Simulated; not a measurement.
# RbBH4: properties at the relaxed cell, part 2 of 2

Aim: for RbBH4, compare with the cell as listed and compute the optical spectrum.

DFT PBE, scalar-relativistic, plane waves, PAW. Earlier steps stand in the parts before.

### 7 Dielectric function, independent particles

input.yaml

```yaml
crystal:
  lattice:
    - [3.1129796873, -3.1281544091, 0.0]
    - [3.1129796873, 3.1281544091, 0.0]
    - [0.0, 0.0, 4.2872833365]
  atoms:
    - { symbol: Rb, position: [0.0, 0.0, 0.0] }
    - { symbol: B, position: [0.5, 0.5, 0.5] }
    - { symbol: H, position: [0.7276629055, 0.5004083808, 0.664801523] }
    - { symbol: H, position: [0.2723370945, 0.4995916192, 0.664801523] }
    - { symbol: H, position: [0.4995916192, 0.2723370945, 0.335198477] }
    - { symbol: H, position: [0.5004083808, 0.7276629055, 0.335198477] }
basis:
  ecutwfc: 420
kpoints:
  mp_grid: { grid: [6, 6, 6] }
hamiltonian:
  xc: pbe
scf:
  occupations: { method: gaussian, width: 0.02 }
  n_extra_bands: 24
output:
  forces: false
  stress: false
  eigenvalues: true
  optics: { e_range: [0, 14], sigma: 0.1, nscf_kmesh: { grid: [9, 9, 9] } }
checkpoint:
  read: start.run
  write: ck
  compress: false
  write_wavefunctions: false
  write_every: 100000
```

On the command line:

```sh
$ dft run input.yaml --threads 1 --pin off --max-ram 2560MiB --backend cpu --events-out ev --progress --plain --runs-dir out
```

Standard output:

```text
Warning: checkpoint.read: basis.xc_grid differs: saved 2, current 1 (points along each axis for each point of the dense box; where the key is left out runs that use forces, runs that use the stress, dielectric runs by a finite field, finite-displacement phonons, runs of phonons.displacement_patterns under a GGA or a meta-GGA, phonons by method: dfpt, dielectric runs by the response, runs on support functions, runs on PAW files under a meta-GGA or a hybrid on one, runs at kind: all_electron or under a hybrid on a GGA, runs under a text's formulas of a gradient, and runs on PAW files that evaluate rPW86 or Becke's exchange or LYP's correlation can take a finer level, which can go by the root key accuracy; a number is taken as typed: the saved number, typed, holds this deck to the state's level, where the deck is accepted there); the SCF iterates at this deck's level from the saved density; a trajectory continued from that state goes on on another energy surface; basis.xc_grid: 2, typed and accepted, keeps it on the saved one
Warning: RAYON_NUM_THREADS=1 ignored (pool sized by the plan → 1); use --threads N
scf.n_extra_bands = 24 over 8 filled bands (N_el = 16.0): the run solves 32 bands
Engine: dft, aarch64-unknown-linux-gnu
Pseudopotentials: kind: paw
Pseudopotential: Rb, paw, valence charge 9, recommended cutoff 420 eV (normal), Rb.paw
Pseudopotential: B, paw, valence charge 3, recommended cutoff 420 eV (normal), B.paw
Pseudopotential: H, paw, valence charge 1, recommended cutoff 420 eV (normal), H.paw
Functional definition: PBE
  parameter kappa = 0.804
  parameter beta = 0.06672455060314922
  exchange = pbe_x(kappa = kappa, mu = beta*pi^2/3)
  correlation = pbe_c(beta = beta)
Crystal: 6 atoms, lattice volume = 83.498 Å³
Basis set: ecut = 420 eV, 1667 PW (Γ)
Bands: 32, of which v1, the nominal top of the filled ones, is band 8 counted from 1 (7 counted from 0)
Symmetry: 4 space group operations
Space group: C222 (ITA 21), of the structure as read, at distance tolerance 4.4e-5 Å
k-points: 52 of 216 (time reversal used)
Non-local potential: Rb, projectors of the file, l = 0: 3, l = 1: 2, l = 2: 2
Non-local potential: B, projectors of the file, l = 0: 2, l = 1: 2, l = 2: 1
Non-local potential: H, projectors of the file, l = 0: 2, l = 1: 1
PAW form: soft (Blöchl's): semilocal exchange-correlation on the pseudo side does not see the compensation charge
PAW one-centre angular grid: Rb, 110 points (default); XC on 64 Gauss nodes
PAW one-centre angular grid: B, 110 points (default); XC on 64 Gauss nodes
PAW one-centre angular grid: H, 110 points (default); XC on 64 Gauss nodes
Initial density: read from a saved state, or passed on in memory by an earlier SCF of this step, an earlier step, the calling program or the single point that the run made first
Initial wavefunctions: pseudopotential atomic-orbital guess
Functional: x = pbe(κ = 0.804, μ = 0.2195149727645171), c = pbe(β = 0.06672455060314922)
iter 1 solved again at ethr=3.40e-7 eV; its pass at ethr=3.10e-3 eV (dr2=5.44e-5 eV) is discarded
SCF iter   1: F=—  HF=-3488.837848 eV  |F-HF|=—  |Δ(HF+E_count)|=         —  Δρ=1.67e-6  dr2=1.15e-9  ethr=3.40e-7  ⟨swp⟩=4.6  Hψ=14779  notcnv=0
eigensolver tolerance schedule: the retry pair's looser diagonalisation over-reported the residual by 47302.54 of it (diagonalisation noise at an unbounded share of the residual, at the tolerance the schedule requests for it); recorded, not acted on — ethr = c·dr2/N_el stays at c = 1.0e-1
preconditioner: auto → Resta (q_TF=auto, 2.072 Å⁻¹)  ε∞=1.6  [insulator: Δε(μ)=5.460 eV  Ē_g=20.009 eV  σ=0.020 eV  W_gap=1.00  n_scr=18 (ndim 8)  ℏωp=15.2 eV  f_vac=0.036  D(μ)=0.00/eV (n_scr^D=0)  ε∞_Penn≈1.6]
SCF iter   2: F=—  HF=-3488.837849 eV  |F-HF|=—  |Δ(HF+E_count)|=   8.42e-7  Δρ=8.16e-7  dr2=2.43e-10  ethr=7.19e-12  ⟨swp⟩=4.0  Hψ=2692  notcnv=0
SCF iter   3: F=—  HF=-3488.837849 eV  |F-HF|=—  |Δ(HF+E_count)|=   1.93e-9  Δρ=3.37e-7  dr2=5.15e-11  ethr=1.52e-12  ⟨swp⟩=2.0  Hψ=1964  notcnv=0
SCF iter   4: F=-3488.837849 eV  HF=-3488.837849 eV  |F-HF|=4.55e-13  |Δ(HF+E_count)|=  4.93e-10  Δρ=6.68e-8  dr2=2.22e-12  ethr=1.00e-12  ⟨swp⟩=3.0  Hψ=5167  notcnv=0
SCF 1 converged in 4 iterations: F = -3488.837849 eV  dr2 = 2.22e-12
NSCF: frozen V_eff on 125 k-points
Optics k sum: 0 of 125 k-points
[...]
NSCF: frozen V_eff on 1 k-points
NSCF: frozen V_eff on 1 k-points
NSCF: frozen V_eff on 1 k-points
NSCF: frozen V_eff on 1 k-points
NSCF: frozen V_eff on 1 k-points
NSCF: frozen V_eff on 1 k-points
NSCF: frozen V_eff on 1 k-points
SCF converged after 4 iterations
Free energy (F): -3488.837849 eV
Harris-Foulkes:  -3488.837849 eV  (|F-HF|=4.55e-13)
Internal energy: -3488.837849 eV  (E = F + TS)
E sigma→0 (E₀):  -3488.837849 eV
Fermi energy:    2.430862 eV
--- Per-component energies (eV) ---
  E_band       = -123.151381
  E_kinetic    = 297.698573
  E_local      = -700.112703  (includes V_loc(G=0)·N_el)
  E_nonlocal   = 190.833684
  E_hartree    = 176.696537
  E_xc         = -199.652263
  E_vxc        = -222.526731  (∫ρ·V_xc dr)
  E_paw        = -2698.851235  (= ΣΔE_a)
  E_vpaw       = -42.431991  (= ΣTr[D̂ρ^β])
  E_aug_tail   = -0.005302  (compensation charges beyond the density's cutoff)
  E_ewald      = -555.445139
  E_smearing   = -0.000000  (= −TS)
  E_closure    = -0.000000  (closes the sum)
  Σ components = -3488.837849   (vs F -3488.837849, Δ=0.00e0)
--- Band table (eV; the first three rows and the last of 52) ---
  k-point 0: bands = ["-25.0421", "-9.0661", "-9.0579", "-9.0579", "-6.4152", "-0.8746", "-0.5194", "-0.5131", "5.2375", "5.7376", "6.1809", "9.3607", "9.3918", "9.6859", "11.7127", "12.3444", "12.9850", "13.0059", "13.5052", "13.5440", "13.5528", "13.5565", "15.8560", "15.8724", "17.3042", "18.8463", "20.2499", "21.2760", "22.0684", "22.7887", "22.8365", "23.6704"]
  k-point 1: bands = ["-25.0392", "-9.1477", "-9.0509", "-9.0507", "-6.2946", "-1.1419", "-0.5150", "-0.5100", "5.3835", "5.9883", "6.7316", "9.1295", "9.1484", "9.7991", "10.2642", "11.7580", "11.8141", "12.4586", "13.4767", "14.9222", "14.9382", "14.9812", "16.3295", "16.8558", "16.8679", "19.2135", "19.9259", "21.5620", "21.6728", "22.6942", "22.7514", "23.4967"]
  k-point 2: bands = ["-25.0334", "-9.2988", "-9.0367", "-9.0363", "-6.0436", "-1.6582", "-0.5072", "-0.5037", "5.8662", "6.8584", "7.4618", "8.7749", "8.7990", "8.8092", "10.0618", "10.6796", "10.7164", "11.6900", "14.6019", "15.0877", "15.8220", "17.0459", "17.0965", "17.8496", "18.8698", "18.8978", "19.4669", "21.9287", "21.9549", "22.0079", "22.7219", "23.7114"]
  k-point 51: bands = ["-25.0145", "-9.2272", "-9.1937", "-9.1912", "-5.5822", "-1.5911", "-1.5856", "-1.2535", "7.0906", "7.1214", "8.3416", "8.9651", "8.9982", "9.0322", "10.9580", "11.3827", "11.6660", "13.1288", "14.9986", "15.8993", "15.9300", "16.6429", "17.0405", "17.0647", "18.0950", "18.5815", "19.2290", "20.2990", "20.3168", "20.3465", "21.1167", "21.1280"]
```

Run time: 81 s. Hardware: 1 thread of Arm Neoverse V2, shared host; peak memory 0.92 GiB.

start.run is the saved state of the run that this one goes on from.

The spectrum is a sum over interband transitions of independent particles, without local fields or excitons. From optics.tsv, light polarised along x:

```csv
E (eV),ε₁,ε₂
0.4,2.55,0.00
0.8,2.56,0.00
1.2,2.58,0.00
1.6,2.60,0.00
2.0,2.63,0.00
2.4,2.66,0.00
2.8,2.71,0.00
3.2,2.77,0.00
3.6,2.84,0.00
4.0,2.94,0.00
4.4,3.06,0.00
4.8,3.23,0.00
5.2,3.47,0.00
5.6,3.93,0.00
6.0,4.45,0.60
6.4,5.04,1.44
6.8,4.48,2.38
7.2,4.83,3.21
7.6,2.19,3.96
8.0,2.56,3.59
8.4,0.52,2.77
8.8,1.96,2.88
9.2,1.26,3.07
9.6,0.26,3.00
10.0,-0.08,1.66
10.4,0.05,1.22
10.8,0.63,0.69
11.2,1.09,0.81
11.6,1.42,1.01
12.0,1.38,1.42
```

### 8 Summary of results

This closing draws on all 2 parts.

```
                                                                                        quantity                                                         value
                                                                                     listed cell  221.6 meV/atom above the relaxed cell, 22.5 GPa, gap 5.38 eV
                                                                      listed cell, atoms relaxed  177.5 meV/atom above the relaxed cell, 16.5 GPa, gap 5.11 eV
                                                                          highest peak of ε₂ (x)                                                 4.6 at 7.4 eV
                                                                      reflectivity at 2.2 eV (x)                                                          0.06
                                                                           ε₁ at zero energy (x)                                                          2.55
                                                                           α passes 10⁴ cm⁻¹ (x)                                                     at 5.8 eV
                step 3, run with occupations.method tetrahedron, width left out (against step 2)                                                  0.0 meV/atom
step 5, run with pseudopotentials.kind nc, spin_polarized true, spin_orbit true (against step 4)                                                       refused
```

What this shows: Held at the listed cell, the crystal is under 16.5 GPa and lies 177.5 meV/atom higher. The absorption edge (5.8 eV along x) is to be set beside the least direct gap on the SCF mesh, 5.59 eV. The energies are Kohn-Sham differences, with no quasiparticle shift and no excitons. With a semilocal gap the spectrum usually lies too low in energy, while excitons would move weight downwards.
